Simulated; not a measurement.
# C8H16: a spread of methods and bases, part 2 of 2

Gaussian basis; the settings change from run to run. Earlier steps stand in the parts before.

## Step 9: BHLYP/cc-pVTZ-DK

Set apart from the defaults: finite nuclei, high accuracy.

in.yaml reads:

```yaml
crystal:
  periodic: [false, false, false]
  atoms:
    - {symbol: C, position_ang: [1.458906, -1.448933, -1.466754]}
    - {symbol: C, position_ang: [0.433076, -0.602117, -1.452073]}
    - {symbol: C, position_ang: [0.249208, 0.416130, -2.534403]}
    - {symbol: C, position_ang: [-0.621005, -0.653856, -0.378992]}
    - {symbol: C, position_ang: [-0.350033, 0.161281, 0.906590]}
    - {symbol: C, position_ang: [-1.600674, 0.070369, 1.776894]}
    - {symbol: C, position_ang: [-0.064867, 1.626354, 0.592871]}
    - {symbol: C, position_ang: [0.832853, -0.424913, 1.669635]}
    - {symbol: H, position_ang: [1.570912, -2.217832, -0.710209]}
    - {symbol: H, position_ang: [2.216832, -1.406976, -2.241651]}
    - {symbol: H, position_ang: [-0.674490, 0.213921, -3.087614]}
    - {symbol: H, position_ang: [1.079430, 0.405465, -3.242083]}
    - {symbol: H, position_ang: [0.151960, 1.426626, -2.129740]}
    - {symbol: H, position_ang: [-0.775220, -1.694838, -0.077158]}
    - {symbol: H, position_ang: [-1.571873, -0.307088, -0.800425]}
    - {symbol: H, position_ang: [-1.457672, 0.603943, 2.720636]}
    - {symbol: H, position_ang: [-1.840542, -0.970279, 2.013186]}
    - {symbol: H, position_ang: [-2.465813, 0.508412, 1.270821]}
    - {symbol: H, position_ang: [0.858908, 1.738735, 0.020581]}
    - {symbol: H, position_ang: [0.049774, 2.196070, 1.519226]}
    - {symbol: H, position_ang: [-0.880972, 2.079561, 0.022639]}
    - {symbol: H, position_ang: [0.649318, -1.469292, 1.938835]}
    - {symbol: H, position_ang: [1.747691, -0.384387, 1.075173]}
    - {symbol: H, position_ang: [1.004274, 0.133635, 2.594024]}
basis:
  gaussian: {orbitals: cc-pVTZ-DK, nuclear_model: gaussian}
hamiltonian: {xc: {name: BHLYP}}
accuracy: high
```

On the command line:

```console
$ dft run in.yaml --threads 4 --pin off --events-out ev --progress --plain --max-ram 66560MiB --backend cuda --devices 0, --max-vram 37GiB
```

The log of the run:

```text
Functional definition: BHLYP
  name "BHLYP"
  cite "Becke, J. Chem. Phys. 98, 1372 (1993) doi:10.1063/1.464304"
  cite "Becke, Phys. Rev. A 38, 3098 (1988) doi:10.1103/PhysRevA.38.3098"
  cite "Lee, Yang & Parr, Phys. Rev. B 37, 785 (1988) doi:10.1103/PhysRevB.37.785"
  parameter a = 0.5
  exchange = (1 - a)*b88_x + a*exact_x
  correlation = lyp_c
8664 factors; integrals over basis functions are off by at most 6.5e-8 eV
mean field evaluation 1: about -8545.4843 eV, gradient 7.2e1 eV
mean field evaluation 2: about -8548.2565 eV, gradient 6.2e1 eV
mean field evaluation 4: about -8557.5925 eV, gradient 3.6e0 eV
mean field evaluation 8: about -8557.8113 eV, gradient 1.9e-1 eV
mean field evaluation 16: about -8557.8114 eV, gradient 9.7e-5 eV
mean field -8557.81141012 eV, -314.4937686289 hartree, gradient 5.7e-8 eV, S^2 0.000000; 0 other end points of the search recorded, 0 dependent functions left out
reference -8557.81144823 eV, -314.4937700294 hartree; 32, 32 occupied and 432, 432 virtual orbitals, 8664 factors
Total energy: -8557.81144823 eV, -314.4937700294 hartree
Relativity: scalar
```

Wall time 13 s (1 × H100 (card shared with other runs) with 4 threads of AMD EPYC 7R13, shared host); peak host memory 2.1 GiB.

## Step 10: wB97X/pcseg-2

Set apart from the defaults: atoms shaken by 0.03 Å, density fitting with cc-pVTZ-jkfit.

in.yaml reads:

```yaml
crystal:
  periodic: [false, false, false]
  atoms:
    - {symbol: C, position_ang: [1.488299, -1.434517, -1.446097]}
    - {symbol: C, position_ang: [0.426217, -0.583370, -1.445130]}
    - {symbol: C, position_ang: [0.241139, 0.416022, -2.565680]}
    - {symbol: C, position_ang: [-0.588400, -0.592781, -0.324571]}
    - {symbol: C, position_ang: [-0.394139, 0.195969, 0.920435]}
    - {symbol: C, position_ang: [-1.615636, 0.036666, 1.778375]}
    - {symbol: C, position_ang: [-0.062253, 1.601045, 0.603896]}
    - {symbol: C, position_ang: [0.808977, -0.374052, 1.604070]}
    - {symbol: H, position_ang: [1.560249, -2.190874, -0.727763]}
    - {symbol: H, position_ang: [2.206449, -1.415084, -2.255326]}
    - {symbol: H, position_ang: [-0.679655, 0.207620, -3.108602]}
    - {symbol: H, position_ang: [1.085053, 0.401233, -3.260861]}
    - {symbol: H, position_ang: [0.163030, 1.447125, -2.104481]}
    - {symbol: H, position_ang: [-0.785285, -1.657675, -0.098800]}
    - {symbol: H, position_ang: [-1.585433, -0.304641, -0.856550]}
    - {symbol: H, position_ang: [-1.470293, 0.651890, 2.707972]}
    - {symbol: H, position_ang: [-1.794749, -0.969462, 2.018543]}
    - {symbol: H, position_ang: [-2.453755, 0.562615, 1.266922]}
    - {symbol: H, position_ang: [0.817024, 1.769284, -0.044982]}
    - {symbol: H, position_ang: [0.017456, 2.179213, 1.500630]}
    - {symbol: H, position_ang: [-0.859699, 2.046179, 0.035740]}
    - {symbol: H, position_ang: [0.594417, -1.441443, 1.959665]}
    - {symbol: H, position_ang: [1.780318, -0.387179, 1.067637]}
    - {symbol: H, position_ang: [1.008522, 0.154772, 2.608635]}
basis:
  gaussian: {orbitals: pcseg-2, fitting: {mean_field: cc-pVTZ-jkfit}}
hamiltonian: {xc: {name: wB97X}}
output: {forces: true}
```

Launched as before.

The log of the run, cut to the lines that bear on the results:

```text
Functional definition: wB97X
  name "wB97X"
  cite "Chai & Head-Gordon, J. Chem. Phys. 128, 084106 (2008) doi:10.1063/1.2834918"
  cite "Becke, J. Chem. Phys. 107, 8554 (1997) doi:10.1063/1.475007"
[...]
  # The coefficients of nought are those of the uniform gas.
[...]
      + exact_x_lr(omega)
[...]
      + integral(e_c_pw_opposite_spin*poly(b97_u_opposite, 1, cos1, cos2, cos3, cos4))
1112 factors; integrals over basis functions are off by at most 7.8e-1 eV
1112 factors; integrals over basis functions are off by at most 2.1e-6 eV
[...]
mean field -8557.49939769 eV, -314.4823023839 hartree, gradient 3.8e-5 eV, S^2 0.000000; 0 other end points of the search recorded, 0 dependent functions left out
[...]
reference -8557.49934324 eV, -314.4823003827 hartree; 32, 32 occupied and 432, 432 virtual orbitals, 1112 factors
Total energy: -8557.49934324 eV, -314.4823003827 hartree
[...]
Atom 14 at    -1.585433    -0.304641    -0.856550 Å, force     1.377367    -0.103785     1.054783 eV/Å
Atom 15 at    -1.470293     0.651890     2.707972 Å, force    -0.107347    -0.819406    -0.517155 eV/Å
Atom 16 at    -1.794749    -0.969462     2.018543 Å, force    -0.539139    -1.290129     0.277687 eV/Å
Atom 17 at    -2.453755     0.562615     1.266922 Å, force     0.180856    -0.853811     0.282670 eV/Å
Atom 18 at     0.817024     1.769284    -0.044982 Å, force    -0.090430    -0.459356     0.668387 eV/Å
Atom 19 at     0.017456     2.179213     1.500630 Å, force     0.340532     0.455011     0.601585 eV/Å
Atom 20 at    -0.859699     2.046179     0.035740 Å, force    -0.679579     0.362558    -0.272341 eV/Å
Atom 21 at     0.594417    -1.441443     1.959665 Å, force     0.368528     1.159770    -0.684553 eV/Å
Atom 22 at     1.780318    -0.387179     1.067637 Å, force    -0.872232     0.156809    -0.010392 eV/Å
Atom 23 at     1.008522     0.154772     2.608635 Å, force    -0.273461    -0.459672    -1.484262 eV/Å
Dipole moment:    -0.079313     0.066758     0.003016 e Å
```

Run time: 6.5 s. Hardware: 1 × H100 (card shared with other runs) with 4 threads of AMD EPYC 7R13, shared host.

Largest force 4.375 eV/Å, dipole 0.50 D.

## Step 11: All runs side by side

| level | charge | multiplicity | geometry | functions | energy (eV) | time |
| --- | --- | --- | --- | --- | --- | --- |
| r2SCAN0/cc-pVTZ-DK | 0 | 1 | relaxed | 464 | -8557.622 | 13 s |
| HF/aug-pcseg-2 | 0 | 1 | shaken | 736 | -8475.367 | 11 s |
| BLYP/6-31G* | 0 | 1 | relaxed | 152 | -8551.326 | 2.3 s |
| PBE0-DH/def2-SVPD | 0 | 1 | relaxed | 288 | -8540.947 | 5 s |
| PBE/aug-cc-pVDZ | 0 | 3 | relaxed | 328 | -8541.965 | 11 s |
| B2PLYP/aug-cc-pVDZ | 1 | 2 | relaxed | 328 | -8539.040 | 4.6 s |
| B97/cc-pVTZ-DK | 0 | 1 | relaxed | 464 | -8560.435 | 4.4 s |
| BHLYP/cc-pVTZ-DK | 0 | 1 | relaxed | 464 | -8557.811 | 13 s |
| wB97X/pcseg-2 | 0 | 1 | shaken | 464 | -8557.499 | 6.5 s |

## Step 12: Results

The summary covers parts 1 to 2.

| quantity | value |
| --- | --- |
| runs | 9 |
| quickest | BLYP/6-31G*, 2.3 s |
| slowest | r2SCAN0/cc-pVTZ-DK, 13 s |
| spread of total energies, same state and geometry | 19.5 eV |
| dipole, same state and geometry | 0.45 to 0.46 D |

What this shows: Run time spans a factor of 6, from BLYP/6-31G* to r2SCAN0/cc-pVTZ-DK. The jobs differ in tasks and options as well as level. The totals spread over 19 eV; they can't be compared across methods or bases. At the PBE0-D4/def2-TZVP geometry and in the same state, runs without warnings or point charges leave forces up to 0.74 eV/Å (BLYP/6-31G*), against 67.4 eV/Å where the atoms were moved.
